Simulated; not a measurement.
# Mg2P2O7: one candidate structure, part 3 of 4

Aim: relax Mg2P2O7 from this start, structure reported for this formula (C2/m, No. 12), and see where it ends.

DFT PBE, scalar-relativistic, plane waves, PAW. The steps go on from the part before.

## Step 4: Relaxing cell and atoms

input.yaml

```yaml
crystal:
  lattice:
    - [3.2729390059, -4.1919272908, 0.0]
    - [3.2729390059, 4.1919272908, 0.0]
    - [-1.0939304853, 0.0, 4.4187019679]
  atoms:
    - { symbol: Mg, position: [0.6878178742, 0.3121821258, 0.5] }
    - { symbol: Mg, position: [0.3121821258, 0.6878178742, 0.5] }
    - { symbol: P, position: [0.2188388407, 0.2188388407, 0.9059090712] }
    - { symbol: P, position: [0.7811611593, 0.7811611593, 0.0940909288] }
    - { symbol: O, position: [0.0, 0.0, 0.0] }
    - { symbol: O, position: [0.0729992326, 0.3771467486, 0.7200736179] }
    - { symbol: O, position: [0.6228532514, 0.9270007674, 0.2799263821] }
    - { symbol: O, position: [0.9270007674, 0.6228532514, 0.2799263821] }
    - { symbol: O, position: [0.3771467486, 0.0729992326, 0.7200736179] }
    - { symbol: O, position: [0.3807958855, 0.3807958855, 0.2126619743] }
    - { symbol: O, position: [0.6192041145, 0.6192041145, 0.7873380257] }
basis:
  ecutwfc: 420
kpoints:
  mp_grid: { grid: [6, 6, 6] }
hamiltonian:
  xc: pbe
scf:
  occupations: { method: gaussian, width: 0.02 }
output:
  forces: true
  stress: true
  eigenvalues: true
relax:
  adjacent_minimum: "off"
  f_tol: 0.01
  max_steps: 80
  cell: { stress_tol: 0.05 }
```

Launch:

```
> dft run input.yaml --threads 1 --pin off --max-ram 2560MiB --backend cpu --events-out ev --progress --plain --runs-dir out
```

Log:

```text
Warning: RAYON_NUM_THREADS=1 ignored (pool sized by the plan → 1); use --threads N
Engine: dft, aarch64-unknown-linux-gnu
Pseudopotentials: kind: paw
Pseudopotential: Mg, paw, valence charge 10, recommended cutoff 420 eV (normal), Mg.paw
Pseudopotential: P, paw, valence charge 5, recommended cutoff 420 eV (normal), P.paw
Pseudopotential: O, paw, valence charge 6, recommended cutoff 420 eV (normal), O.paw
Functional definition: PBE
  parameter kappa = 0.804
  parameter beta = 0.06672455060314922
  exchange = pbe_x(kappa = kappa, mu = beta*pi^2/3)
  correlation = pbe_c(beta = beta)
Crystal: 11 atoms, lattice volume = 121.248 Å³
Basis set: ecut = 420 eV, 2375 PW (Γ), exchange–correlation on 72×72×64 points (8 copies of the dense FFT grid, shifted against one another)
Bands: 47, of which v1, the nominal top of the filled ones, is band 36 counted from 1 (35 counted from 0)
Symmetry: 4 space group operations
Space group: C2/m (ITA 12), of the structure as read, at distance tolerance 4.9e-5 Å
k-points: 68 of 216
Non-local potential: Mg, projectors of the file, l = 0: 3, l = 1: 2, l = 2: 1
Non-local potential: P, projectors of the file, l = 0: 2, l = 1: 2, l = 2: 2
Non-local potential: O, projectors of the file, l = 0: 2, l = 1: 2, l = 2: 1
PAW form: soft (Blöchl's): semilocal exchange-correlation on the pseudo side does not see the compensation charge
PAW one-centre angular grid: Mg, 110 points (default); XC on 64 Gauss nodes
PAW one-centre angular grid: P, 110 points (default); XC on 64 Gauss nodes
PAW one-centre angular grid: O, 110 points (default); XC on 64 Gauss nodes
Initial density: superposition of atomic densities (neutral atoms: chi_scale 0, normalization atom), corrected by the library's trained network
Initial wavefunctions: pseudopotential atomic-orbital guess
Functional: x = pbe(κ = 0.804, μ = 0.2195149727645171), c = pbe(β = 0.06672455060314922)
SCF iter   1: F=—  HF=-9341.410588 eV  |F-HF|=—  |Δ(HF+E_count)|=         —  Δρ=1.44e-3  dr2=7.65e-4  ethr=1.77e-3  ⟨swp⟩=7.4  Hψ=15885  notcnv=0  defer=39
preconditioner: auto → Resta (q_TF=auto, 2.501 Å⁻¹)  ε∞=3.3  [insulator: Δε(μ)=5.336 eV  Ē_g=16.774 eV  σ=0.020 eV  W_gap=1.00  n_scr=32 (ndim 8)  ℏωp=25.2 eV  f_vac=0.066  D(μ)=0.00/eV (n_scr^D=0)  ε∞_Penn≈3.3]
SCF iter   2: F=—  HF=-9341.411411 eV  |F-HF|=—  |Δ(HF+E_count)|=   8.22e-4  Δρ=7.51e-4  dr2=2.58e-4  ethr=1.06e-6  ⟨swp⟩=3.7  Hψ=9042  notcnv=0  defer=239
SCF iter   3: F=—  HF=-9341.412091 eV  |F-HF|=—  |Δ(HF+E_count)|=   6.80e-4  Δρ=2.56e-4  dr2=3.28e-5  ethr=3.58e-7  ⟨swp⟩=2.0  Hψ=4752  notcnv=0  defer=239
SCF iter   4: F=—  HF=-9341.412186 eV  |F-HF|=—  |Δ(HF+E_count)|=   9.53e-5  Δρ=7.19e-5  dr2=3.42e-6  ethr=4.55e-8  ⟨swp⟩=2.0  Hψ=4853  notcnv=0  defer=239
SCF iter   5: F=—  HF=-9341.412186 eV  |F-HF|=—  |Δ(HF+E_count)|=   3.64e-7  Δρ=3.72e-5  dr2=8.52e-7  ethr=4.75e-9  ⟨swp⟩=2.1  Hψ=4554  notcnv=0  defer=239
SCF iter   6: F=-9341.412187 eV  HF=-9341.412187 eV  |F-HF|=6.87e-9  |Δ(HF+E_count)|=   4.11e-7  Δρ=6.92e-6  dr2=4.79e-8  ethr=1.39e-10  ⟨swp⟩=12.1  Hψ=17912  notcnv=0
SCF 1 converged in 6 iterations: F = -9341.412187 eV  dr2 = 4.79e-8
relax step   1: F+E_penalty+E_count = -9341.41218674 eV  Δ(F+E_penalty+E_count) = +0.000e0 eV  max|allowed force component| = 1.227e-2 eV/Å  Δτ_max = 0.0000 Å  P = +0.313 GPa  Ω = 121.248 Å³  (6 SCF iters, dr2 threshold 1.00e-7 eV, accepted)
Crystal: 11 atoms, lattice volume = 121.405 Å³
Initial density: handed on by an earlier stage of this run
Initial wavefunctions: those handed on with the density
iter 1 solved again at ethr=9.63e-8 eV; its pass at ethr=3.10e-3 eV (dr2=6.93e-5 eV) is discarded
SCF iter   1: F=—  HF=-9341.411713 eV  |F-HF|=—  |Δ(HF+E_count)|=         —  Δρ=2.31e-4  dr2=6.80e-5  ethr=9.63e-8  ⟨swp⟩=3.2  Hψ=12814  notcnv=0
preconditioner: auto → Resta (q_TF=auto, 2.501 Å⁻¹)  ε∞=3.3  [insulator: Δε(μ)=5.326 eV  Ē_g=16.764 eV  σ=0.020 eV  W_gap=1.00  n_scr=32 (ndim 8)  ℏωp=25.2 eV  f_vac=0.067  D(μ)=0.00/eV (n_scr^D=0)  ε∞_Penn≈3.3]
SCF iter   2: F=—  HF=-9341.411740 eV  |F-HF|=—  |Δ(HF+E_count)|=   2.69e-5  Δρ=9.79e-5  dr2=1.02e-5  ethr=9.45e-8  ⟨swp⟩=2.0  Hψ=4428  notcnv=0
SCF iter   3: F=—  HF=-9341.411737 eV  |F-HF|=—  |Δ(HF+E_count)|=   2.50e-6  Δρ=3.85e-5  dr2=2.46e-6  ethr=1.42e-8  ⟨swp⟩=2.4  Hψ=4663  notcnv=0
SCF iter   4: F=-9341.411737 eV  HF=-9341.411737 eV  |F-HF|=5.18e-9  |Δ(HF+E_count)|=   4.82e-7  Δρ=1.08e-5  dr2=1.56e-7  ethr=3.72e-10  ⟨swp⟩=7.3  Hψ=17974  notcnv=0
SCF 2 converged in 4 iterations: F = -9341.411737 eV  dr2 = 1.56e-7
relax step   2: F+E_penalty+E_count = -9341.41173678 eV  Δ(F+E_penalty+E_count) = +4.500e-4 eV  max|allowed force component| = 8.235e-3 eV/Å  Δτ_max = 0.0009 Å  P = +0.150 GPa  Ω = 121.405 Å³  energy of the carried Pulay correction = -6.574e-4 eV  (4 SCF iters, dr2 threshold 2.68e-7 eV, accepted)
Crystal: 11 atoms, lattice volume = 121.535 Å³
iter 1 solved again at ethr=7.15e-8 eV; its pass at ethr=3.10e-3 eV (dr2=5.15e-5 eV) is discarded
SCF iter   1: F=—  HF=-9341.411214 eV  |F-HF|=—  |Δ(HF+E_count)|=         —  Δρ=2.00e-4  dr2=5.01e-5  ethr=7.15e-8  ⟨swp⟩=2.8  Hψ=11742  notcnv=0
preconditioner: auto → Resta (q_TF=auto, 2.500 Å⁻¹)  ε∞=3.3  [insulator: Δε(μ)=5.317 eV  Ē_g=16.755 eV  σ=0.020 eV  W_gap=1.00  n_scr=32 (ndim 8)  ℏωp=25.2 eV  f_vac=0.067  D(μ)=0.00/eV (n_scr^D=0)  ε∞_Penn≈3.3]
SCF iter   2: F=—  HF=-9341.411249 eV  |F-HF|=—  |Δ(HF+E_count)|=   3.49e-5  Δρ=8.35e-5  dr2=8.01e-6  ethr=6.95e-8  ⟨swp⟩=2.0  Hψ=4498  notcnv=0
SCF iter   3: F=—  HF=-9341.411247 eV  |F-HF|=—  |Δ(HF+E_count)|=   1.63e-6  Δρ=3.45e-5  dr2=2.12e-6  ethr=1.11e-8  ⟨swp⟩=2.1  Hψ=4939  notcnv=0
SCF iter   4: F=—  HF=-9341.411247 eV  |F-HF|=—  |Δ(HF+E_count)|=   3.02e-7  Δρ=1.01e-5  dr2=1.14e-7  ethr=2.95e-9  ⟨swp⟩=2.7  Hψ=5118  notcnv=0
SCF iter   5: F=-9341.411247 eV  HF=-9341.411247 eV  |F-HF|=6.83e-9  |Δ(HF+E_count)|=   3.28e-8  Δρ=5.60e-6  dr2=2.79e-8  ethr=1.11e-10  ⟨swp⟩=8.8  Hψ=15098  notcnv=0
SCF 3 converged in 5 iterations: F = -9341.411247 eV  dr2 = 2.79e-8
relax step   3: F+E_penalty+E_count = -9341.41124704 eV  Δ(F+E_penalty+E_count) = +4.897e-4 eV  max|allowed force component| = 1.756e-3 eV/Å  Δτ_max = 0.0007 Å  P = -0.000 GPa  Ω = 121.535 Å³  energy of the carried Pulay correction = -1.204e-3 eV  (5 SCF iters, dr2 threshold 7.99e-8 eV, accepted)
Initial wavefunctions: pseudopotential atomic-orbital guess (no wavefunctions were taken with the density)
iter 1 solved again at ethr=3.32e-7 eV; its pass at ethr=3.10e-3 eV (dr2=2.39e-4 eV) is discarded
SCF iter   1: F=—  HF=-9341.412368 eV  |F-HF|=—  |Δ(HF+E_count)|=         —  Δρ=3.05e-5  dr2=1.07e-7  ethr=3.32e-7  ⟨swp⟩=4.1  Hψ=26014  notcnv=0
eigensolver tolerance schedule: the retry pair's looser diagonalisation over-reported the residual by 2242.48 of it (diagonalisation noise at 0.32 of the residual, at the tolerance the schedule requests for it); recorded, not acted on — ethr = c·dr2/N_el stays at c = 1.0e-1
preconditioner: auto → Resta (q_TF=auto, 2.500 Å⁻¹)  ε∞=3.3  [insulator: Δε(μ)=5.317 eV  Ē_g=16.756 eV  σ=0.020 eV  W_gap=1.00  n_scr=32 (ndim 8)  ℏωp=25.2 eV  f_vac=0.067  D(μ)=0.00/eV (n_scr^D=0)  ε∞_Penn≈3.3]
SCF iter   2: F=—  HF=-9341.412424 eV  |F-HF|=—  |Δ(HF+E_count)|=   5.58e-5  Δρ=1.52e-5  dr2=2.34e-8  ethr=1.48e-10  ⟨swp⟩=3.0  Hψ=6638  notcnv=0
SCF iter   3: F=—  HF=-9341.412427 eV  |F-HF|=—  |Δ(HF+E_count)|=   3.10e-6  Δρ=3.92e-6  dr2=9.24e-9  ethr=3.25e-11  ⟨swp⟩=2.0  Hψ=5051  notcnv=0
SCF iter   4: F=—  HF=-9341.412427 eV  |F-HF|=—  |Δ(HF+E_count)|=   8.02e-8  Δρ=1.03e-6  dr2=6.19e-10  ethr=1.28e-11  ⟨swp⟩=2.0  Hψ=4514  notcnv=0
SCF iter   5: F=-9341.412427 eV  HF=-9341.412427 eV  |F-HF|=5.00e-10  |Δ(HF+E_count)|=   7.44e-9  Δρ=2.64e-7  dr2=7.98e-11  ethr=1.00e-12  ⟨swp⟩=4.4  Hψ=15129  notcnv=0
SCF 4 converged in 5 iterations: F = -9341.412427 eV  dr2 = 7.98e-11
relax step   4: F+E_penalty+E_count = -9341.41242670 eV  Δ(F+E_penalty+E_count) = -1.180e-3 eV  max|allowed force component| = 1.851e-3 eV/Å  Δτ_max = 0.0000 Å  P = +0.019 GPa  Ω = 121.535 Å³  stress off target by 4.12e-2 GPa  SCF on the basis re-selected at this cell (its energy is not comparable with the rows above)  (5 SCF iters)
basis re-selected at this cell: Δ(F+E_penalty+E_count) = -1.180e-3 eV, ΔP = +0.019 GPa vs the last step (what re-selecting the basis moved, of the pressure what is left beyond the Pulay correction that the steps carried, after the strain that the cell walked since its last selection, with what the two solves' SCF thresholds leave and, on support functions, any second-order correction that the steps lacked; it is no measure of the basis error at this ecutwfc). This SCF's stress stands 4.12e-2 GPa from its target on what of the cell is left free (relax.cell.stress_tol is 5.00e-2 GPa) and its largest allowed force component is 1.85e-3 eV/Å (relax.f_tol is 1.00e-2 eV/Å): within both
SCF converged after 5 iterations
Free energy (F): -9341.412427 eV
Harris-Foulkes:  -9341.412427 eV  (|F-HF|=5.00e-10)
Internal energy: -9341.412427 eV  (E = F + TS)
E sigma→0 (E₀):  -9341.412427 eV
Fermi energy:    7.679348 eV
--- Per-component energies (eV) ---
  E_band       = -803.381751
  E_kinetic    = 1557.115771
  E_local      = -6014.358349  (includes V_loc(G=0)·N_el)
  E_nonlocal   = 586.609669
  E_hartree    = 2130.067529
  E_xc         = -705.555336
  E_vxc        = -866.064082  (∫ρ·V_xc dr)
  E_paw        = -2834.446154  (= ΣΔE_a)
  E_vpaw       = -326.837649  (= ΣTr[D̂ρ^β])
  E_aug_tail   = 0.017653  (compensation charges beyond the density's cutoff)
  E_ewald      = -4060.863209
  E_smearing   = -0.000000  (= −TS)
  E_closure    = 0.000000  (closes the sum)
  Σ components = -9341.412427   (vs F -9341.412427, Δ=0.00e0)
--- Forces (eV/Å), atoms counted from 1 ---
  atom   1  Mg    -0.00000000    -0.00023352    -0.00000000
  atom   2  Mg     0.00000000     0.00023352     0.00000000
  atom   3  P      0.00079919     0.00000000    -0.00030058
  atom   4  P     -0.00079919     0.00000000     0.00030058
  atom   5  O      0.00000000     0.00000000    -0.00000000
  atom   6  O      0.00117787    -0.00088468     0.00145023
  atom   7  O     -0.00117787    -0.00088468    -0.00145023
  atom   8  O     -0.00117787     0.00088468    -0.00145023
  atom   9  O      0.00117787     0.00088468     0.00145023
  atom  10  O      0.00185139     0.00000000    -0.00004044
  atom  11  O     -0.00185139     0.00000000     0.00004044
  max |Σ_I F_I| component: 3.47e-18 eV/Å
--- Stress (GPa, compression-positive) ---
        0.032484       0.000000      -0.016296
        0.000000       0.013667      -0.000000
       -0.016269      -0.000000       0.010755
  P = ⅓ Tr σ = 0.0190 GPa (0.190 kbar)
--- Band table (eV; the first three rows and the last of 68) ---
  k-point 0: bands = ["-67.7877", "-67.7866", "-34.5745", "-34.5739", "-34.5448", "-34.5317", "-34.5248", "-34.5208", "-16.0504", "-14.3776", "-13.5404", "-12.5961", "-12.5749", "-12.5594", "-12.3865", "-5.0878", "-2.6086", "-0.7524", "-0.4022", "0.0166", "0.0307", "0.2916", "0.8431", "1.4062", "1.7249", "2.2917", "2.5711", "3.0124", "3.3376", "3.3786", "3.4383", "3.6827", "4.1255", "4.5626", "4.5627", "4.7626", "10.3381", "13.7103", "13.7672", "13.8497", "14.0236", "14.7237", "15.0161", "15.5806", "16.7906", "17.0625", "17.2528"]
  k-point 1: bands = ["-67.7877", "-67.7866", "-34.5745", "-34.5740", "-34.5448", "-34.5317", "-34.5248", "-34.5208", "-16.0206", "-14.3870", "-13.5166", "-12.6476", "-12.5807", "-12.5606", "-12.3989", "-5.1313", "-2.3708", "-1.1448", "-0.4617", "-0.0280", "0.1424", "0.5413", "0.9450", "1.3503", "1.7727", "2.1200", "2.7077", "3.0195", "3.1775", "3.2248", "3.5366", "3.6414", "4.1813", "4.6291", "4.6471", "4.7186", "10.7504", "13.7290", "13.7360", "13.8495", "14.1183", "14.8859", "15.0120", "15.4781", "16.6198", "16.8941", "17.0864"]
  k-point 2: bands = ["-67.7877", "-67.7866", "-34.5745", "-34.5741", "-34.5448", "-34.5317", "-34.5247", "-34.5208", "-15.9578", "-14.4089", "-13.4467", "-12.8422", "-12.5395", "-12.5337", "-12.4343", "-5.2152", "-1.7645", "-1.5246", "-0.7922", "-0.2707", "0.3288", "0.8659", "1.2311", "1.3373", "1.6888", "1.9502", "2.8238", "2.8694", "2.9636", "3.0318", "3.4096", "3.8423", "4.3101", "4.6411", "4.7150", "4.8943", "11.6803", "13.4230", "13.9751", "13.9884", "14.3364", "14.9218", "15.2191", "15.3583", "16.1288", "16.1892", "16.7916"]
  k-point 67: bands = ["-67.7873", "-67.7870", "-34.5759", "-34.5726", "-34.5449", "-34.5317", "-34.5267", "-34.5190", "-15.8643", "-14.5004", "-13.3795", "-12.7683", "-12.6484", "-12.5825", "-12.4916", "-5.1077", "-1.8049", "-1.7651", "-0.7798", "-0.2134", "0.1811", "0.6706", "0.9086", "1.8254", "2.0727", "2.1290", "2.6598", "3.0291", "3.1884", "3.2140", "3.4677", "3.7968", "4.1628", "4.6932", "4.7325", "4.8145", "12.7626", "12.9662", "13.0483", "14.2202", "14.8173", "14.8274", "15.1920", "15.2241", "15.5045", "16.0870", "16.3028"]
--- Relaxed structure (3 steps of the walk, 3 accepted, 1 SCFs on fresh bases) ---
  F+E_penalty+E_count = -9341.41242670 eV   max|allowed force component| = 1.851e-3 eV/Å   (the final SCF, on the basis selected at the relaxed cell)
  cell:  # Å, volume = 121.5354 Å³
    - [3.275756341532074, -4.196145403894162, -0.0002576244915312485]
    - [3.275756341532074, 4.196145403894162, -0.0002576244915312495]
    - [-1.0952199487380134, -5.070432886896318e-19, 4.4209854878660035]
  atoms:
    - { symbol: Mg, position: [0.6877774014293618, 0.31222259857063794, 0.5] }
    - { symbol: Mg, position: [0.31222259857063794, 0.6877774014293618, 0.5] }
    - { symbol: P, position: [0.21874076525823483, 0.21874076525823483, 0.9058948227578788] }
    - { symbol: P, position: [0.7812592347417652, 0.7812592347417652, 0.09410517724212115] }
    - { symbol: O, position: [1.461104151686298e-21, 2.6367427902504267e-21, -1.2547159086609036e-21] }
    - { symbol: O, position: [0.07296777457662465, 0.37686561579362177, 0.7200576215540312] }
    - { symbol: O, position: [0.6231343842063782, 0.9270322254233755, 0.27994237844596864] }
    - { symbol: O, position: [0.9270322254233755, 0.6231343842063782, 0.27994237844596864] }
    - { symbol: O, position: [0.37686561579362177, 0.07296777457662465, 0.7200576215540312] }
    - { symbol: O, position: [0.3806806328955977, 0.3806806328955977, 0.21258264251841152] }
    - { symbol: O, position: [0.6193193671044022, 0.6193193671044022, 0.7874173574815884] }
```

Run time: 2 min. Hardware: 1 thread of Arm Neoverse V1, shared host; peak memory 0.54 GiB.

The steps of the relaxation:

```csv
step,energy from step 1 (eV/cell),largest force component (eV/Å),pressure (GPa),volume (Å³)
1,0.0000,0.0123,0.31,121.25
2,0.0004,0.0082,0.15,121.41
3,0.0009,0.0018,0.00,121.54
4,-0.0002,0.0019,0.02,121.54
```

Step 1 is the start. Step 4 repeats the geometry before it on a plane-wave basis chosen anew for that cell, so its energy need not be comparable with the rows above.

Lengths and angles in the start's conventional setting:

|  | before | after | change |
| --- | --- | --- | --- |
| a (Å) | 6.546 | 6.552 | +0.1 % |
| b (Å) | 8.384 | 8.392 | +0.1 % |
| c (Å) | 4.552 | 4.555 | +0.1 % |
| β (°) | 103.91 | 103.92 | 0.0 % |
| volume (Å³/atom) | 11.02 | 11.05 | +0.2 % |
| shortest distance (Å) | 1.536 | 1.536 | 0.0 % |
| space group (0.01 Å) | C2/m | C2/m | same |

The run keeps the 4 symmetry operations of the start, so it could not have lowered the symmetry.

[end of part 3 of 4]
